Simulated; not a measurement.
# CH3NOSi: one molecule under many settings, part 2 of 2

Gaussian basis; the settings change from run to run.

## (7) BLYP/pcseg-2

Set apart from the defaults: charge -1, multiplicity 2, atoms shaken by 0.03 Å, density fitting with def2-universal-jkfit, a grid of angular degree 23.

Input file in.yaml:

```yaml
crystal:
  periodic: [false, false, false]
  atoms:
    - {symbol: N, position_ang: [-1.099426, -1.587778, -0.431829]}
    - {symbol: C, position_ang: [-0.306607, -0.616947, -0.076175]}
    - {symbol: O, position_ang: [0.730986, -0.746580, 0.810765]}
    - {symbol: Si, position_ang: [0.598666, 0.857888, 0.245168]}
    - {symbol: H, position_ang: [-1.797854, -1.243887, -1.058594]}
    - {symbol: H, position_ang: [0.135713, 1.867192, 1.256952]}
    - {symbol: H, position_ang: [1.659747, 1.357578, -0.673099]}
basis:
  gaussian: {orbitals: pcseg-2, fitting: {mean_field: def2-universal-jkfit}, final_grid: {core_spheres: 8, valence_spheres: 7, degree: 23}}
total_charge: -1
magnetization: {spin_polarized: true, initial_magnetization: 1}
hamiltonian: {xc: {name: BLYP}}
```

Run with:

```sh
$ dft run in.yaml --threads 2 --pin off --events-out ev --progress --plain --max-ram 4352MiB
```

The log of the run:

```text
Functional definition: BLYP
  name "BLYP"
  cite "Becke, Phys. Rev. A 38, 3098 (1988) doi:10.1103/PhysRevA.38.3098"
  cite "Lee, Yang & Parr, Phys. Rev. B 37, 785 (1988) doi:10.1103/PhysRevB.37.785"
  parameter beta = 0.0042
  parameter a = 0.04918
  parameter b = 0.132
  parameter c = 0.2533
  parameter d = 0.349
  exchange = b88_x(beta = beta)
  correlation = lyp_c(a = a, b = b, c = c, d = d)
411 factors; integrals over basis functions are off by at most 1.2e0 eV
mean field evaluation 1: about -12492.2646 eV, gradient 4.0e1 eV
mean field evaluation 2: about -12363.7235 eV, gradient 1.2e2 eV
mean field evaluation 4: about -12498.1867 eV, gradient 1.9e1 eV
mean field evaluation 8: about -12500.2818 eV, gradient 1.8e0 eV
mean field evaluation 16: about -12500.3013 eV, gradient 3.6e-4 eV
mean field evaluation 32: about -12500.1210 eV, gradient 4.7e0 eV
mean field -12500.30128129 eV, -459.3775990789 hartree, gradient 5.1e-5 eV, S^2 0.751621; 4 other end points of the search recorded, 0 dependent functions left out
reference -12500.30163204 eV, -459.3776119686 hartree; 20, 19 occupied and 146, 147 virtual orbitals, 411 factors
Total energy: -12500.30163204 eV, -459.3776119686 hartree
```

Wall time 3.1 s (2 threads of Arm Neoverse V2, shared host).

⟨S²⟩ 0.752.

## (8) rPW86-PBE/def2-TZVPP

Input file in.yaml:

```yaml
crystal:
  periodic: [false, false, false]
  atoms:
    - {symbol: N, position_ang: [-1.071008, -1.580223, -0.416291]}
    - {symbol: C, position_ang: [-0.312356, -0.650835, -0.079205]}
    - {symbol: O, position_ang: [0.759232, -0.712639, 0.784198]}
    - {symbol: Si, position_ang: [0.600568, 0.880311, 0.209579]}
    - {symbol: H, position_ang: [-1.778540, -1.252154, -1.066549]}
    - {symbol: H, position_ang: [0.185956, 1.890217, 1.205879]}
    - {symbol: H, position_ang: [1.677348, 1.357323, -0.683410]}
basis:
  gaussian: {orbitals: def2-TZVPP}
hamiltonian: {xc: {name: rPW86-PBE}}
output: {forces: true}
```

Same command.

The log of the run:

```text
Functional definition: rPW86-PBE
  name "rPW86-PBE"
  cite "Murray, Lee & Langreth, J. Chem. Theory Comput. 5, 2754 (2009) doi:10.1021/ct900365q"
  cite "Perdew, Burke & Ernzerhof, Phys. Rev. Lett. 77, 3865 (1996) doi:10.1103/PhysRevLett.77.3865"
  parent pbe
  exchange = rpw86_x
  correlation = pbe_c
951 factors; their error is unknown
mean field evaluation 1: about -12507.3946 eV, gradient 7.6e1 eV
mean field evaluation 2: about -12354.0268 eV, gradient 2.2e2 eV
mean field evaluation 4: about -12518.6274 eV, gradient 1.1e1 eV
mean field evaluation 8: about -12518.9367 eV, gradient 4.8e-1 eV
mean field evaluation 16: about -12518.9154 eV, gradient 8.8e-5 eV
mean field -12518.91544555 eV, -460.0616569982 hartree, gradient 2.4e-5 eV, S^2 0.000000; 0 other end points of the search recorded, 0 dependent functions left out
the calculation of the forces begins
reference -12518.91554501 eV, -460.0616606533 hartree; 19, 19 occupied and 158, 158 virtual orbitals, 951 factors
Total energy: -12518.91554501 eV, -460.0616606533 hartree
Atom 0 at    -1.071008    -1.580223    -0.416291 Å, force    -0.430933    -0.691804    -0.143014 eV/Å
Atom 1 at    -0.312356    -0.650835    -0.079205 Å, force    -0.180355     0.387934    -0.251632 eV/Å
Atom 2 at     0.759232    -0.712639     0.784198 Å, force     0.719079    -0.702622     0.764496 eV/Å
Atom 3 at     0.600568     0.880311     0.209579 Å, force     0.000196     0.905404    -0.254305 eV/Å
Atom 4 at    -1.778540    -1.252154    -1.066549 Å, force    -0.207492     0.006161    -0.167201 eV/Å
Atom 5 at     0.185956     1.890217     1.205879 Å, force     0.013082     0.060616     0.072319 eV/Å
Atom 6 at     1.677348     1.357323    -0.683410 Å, force     0.086423     0.034311    -0.020662 eV/Å
Dipole moment:     0.025203     0.725475    -0.184530 e Å
```

It took 4.6 s on 2 threads of Arm Neoverse V2, shared host.

Largest force 1.263 eV/Å, dipole 3.60 D.

## (9) wB97X-V/def2-TZVPP

Options: the search for lower states set to light.

Changes to in.yaml since step 8:

```diff
@@ -12,3 +12,3 @@
   gaussian: {orbitals: def2-TZVPP}
-hamiltonian: {xc: {name: rPW86-PBE}}
-output: {forces: true}
+hamiltonian: {xc: {name: wB97X-V}}
+scf: {lower_state_search: light}
```

Launched as before.

The log of the run:

```text
Functional definition: wB97X-V
  name "wB97X-V"
  cite "Mardirossian & Head-Gordon, Phys. Chem. Chem. Phys. 16, 9904 (2014) doi:10.1039/C3CP54374A"
  cite "Becke, J. Chem. Phys. 107, 8554 (1997) doi:10.1063/1.475007"
  cite "Vydrov & Van Voorhis, J. Chem. Phys. 133, 244103 (2010) doi:10.1063/1.3521275"
  parameter omega = 0.3/bohr
  parameter cx = 0.167
  parameter cx1 = 0.603
  parameter cx2 = 1.194
  parameter css0 = 0.556
  parameter css1 = -0.257
  parameter cos0 = 1.219
  parameter cos1 = -1.850
  parameter b = 6.0
  parameter c = 0.01
  exchange = spin_sum(e_x_unif_sr(omega)*poly(b97_u_x, 1 - cx, cx1, cx2)) + cx*exact_x_sr(omega) + exact_x_lr(omega)
  correlation = spin_sum(e_c_pw_same_spin*poly(b97_u_same, css0, css1))
      + integral(e_c_pw_opposite_spin*poly(b97_u_opposite, cos0, cos1)) + vv10(b, c)
954 factors; their error is unknown
211 factors; integrals over basis functions are off by at most 1.0e-5 eV
mean field evaluation 1: about -12492.9247 eV, gradient 5.5e1 eV
mean field evaluation 2: about -12491.4805 eV, gradient 6.3e1 eV
mean field evaluation 4: about -12498.6185 eV, gradient 3.2e0 eV
mean field evaluation 8: about -12498.6465 eV, gradient 1.2e-1 eV
mean field evaluation 16: about -12498.6560 eV, gradient 1.2e-4 eV
mean field -12498.65599748 eV, -459.3171360142 hartree, gradient 5.4e-5 eV, S^2 0.000000; 0 other end points of the search recorded, 0 dependent functions left out
reference -12498.65599569 eV, -459.3171359484 hartree; 19, 19 occupied and 158, 158 virtual orbitals, 954 factors
Total energy: -12498.65599569 eV, -459.3171359484 hartree
```

Wall time 6.5 s (2 threads of Arm Neoverse V2, shared host); peak memory 0.42 GiB.

## (10) wPBEh/cc-pVDZ

Options: charge -1, multiplicity 2.

Changes to in.yaml since step 9:

```diff
@@ -11,4 +11,5 @@
 basis:
-  gaussian: {orbitals: def2-TZVPP}
-hamiltonian: {xc: {name: wB97X-V}}
-scf: {lower_state_search: light}
+  gaussian: {orbitals: cc-pVDZ}
+total_charge: -1
+magnetization: {spin_polarized: true, initial_magnetization: 1}
+hamiltonian: {xc: {name: wPBEh}}
```

Launched as before.

The log of the run:

```text
Functional definition: wPBEh
  name "wPBEh"
  cite "Heyd, Scuseria & Ernzerhof, J. Chem. Phys. 118, 8207 (2003) doi:10.1063/1.1564060"
  cite "Krukau, Vydrov, Izmaylov & Scuseria, J. Chem. Phys. 125, 224106 (2006) doi:10.1063/1.2404663"
  cite "Heyd & Scuseria, J. Chem. Phys. 120, 7274 (2004) doi:10.1063/1.1668634"
  cite "Ernzerhof & Perdew, J. Chem. Phys. 109, 3313 (1998) doi:10.1063/1.476928"
  cite "Perdew, Burke & Ernzerhof, Phys. Rev. Lett. 77, 3865 (1996) doi:10.1103/PhysRevLett.77.3865"
  parent pbe
  parameter a = 0.25
  parameter omega = 0.11/bohr
  exchange = wpbe_x - a*pbe_x_sr(omega) + a*exact_x_sr(omega)
  correlation = pbe_c
708 factors; integrals over basis functions are off by at most 1.1e-3 eV
71 factors; integrals over basis functions are off by at most 3.7e-7 eV
mean field evaluation 1: about -12488.3761 eV, gradient 2.1e1 eV
mean field evaluation 2: about -12483.7874 eV, gradient 3.9e1 eV
mean field evaluation 4: about -12490.3144 eV, gradient 2.8e0 eV
mean field evaluation 8: about -12490.5643 eV, gradient 2.2e-1 eV
mean field evaluation 16: about -12490.5646 eV, gradient 5.7e-4 eV
mean field -12490.56456124 eV, -459.0197812169 hartree, gradient 2.4e-5 eV, S^2 0.753741; 0 other end points of the search recorded, 0 dependent functions left out
reference -12490.56459554 eV, -459.0197824775 hartree; 20, 19 occupied and 55, 56 virtual orbitals, 708 factors
Total energy: -12490.56459554 eV, -459.0197824775 hartree
```

It took 2.3 s on 2 threads of Arm Neoverse V2, shared host.

⟨S²⟩ 0.754.

## (11) All runs side by side

```
               level  charge  multiplicity              geometry  functions  energy (eV)   time
       wB97X/pcseg-2       0             1               relaxed        166   -12500.107   31 s
   PBE0/ANO-RCC-VTZP       0             1  shaken, point charge        166   -12512.406    7 s
   r2SCAN/cc-pVTZ-DK       0             1                shaken        166   -12510.686    5 s
    B3LYP/cc-pVTZ-DK       0             3               relaxed        166   -12516.708   37 s
  BHLYP/x2c-TZVPPall       0             3               relaxed        177   -12513.502    9 s
        BLYP/pcseg-2      -1             2                shaken        166   -12500.302  3.1 s
rPW86-PBE/def2-TZVPP       0             1               relaxed        177   -12518.916  4.6 s
  wB97X-V/def2-TZVPP       0             1               relaxed        177   -12498.656  6.5 s
       wPBEh/cc-pVDZ      -1             2               relaxed         75   -12490.565  2.3 s
```

## (12) Results

The summary covers parts 1 to 2.

| quantity | value |
| --- | --- |
| runs | 9 |
| quickest | wPBEh/cc-pVDZ, 2.3 s |
| slowest | B3LYP/cc-pVTZ-DK, 37 s |
| spread of total energies, same state and geometry | 20.3 eV |
| dipole, same state and geometry | 3.60 to 4.40 D |

**Reading.** Run time spans a factor of 16, from wPBEh/cc-pVDZ to B3LYP/cc-pVTZ-DK. The jobs differ in tasks and options as well as level. The totals spread over 20 eV; they can't be compared across methods or bases. At the PBE0-D4/def2-TZVP geometry and in the same state, runs without warnings or point charges leave forces up to 1.26 eV/Å (rPW86-PBE/def2-TZVPP).
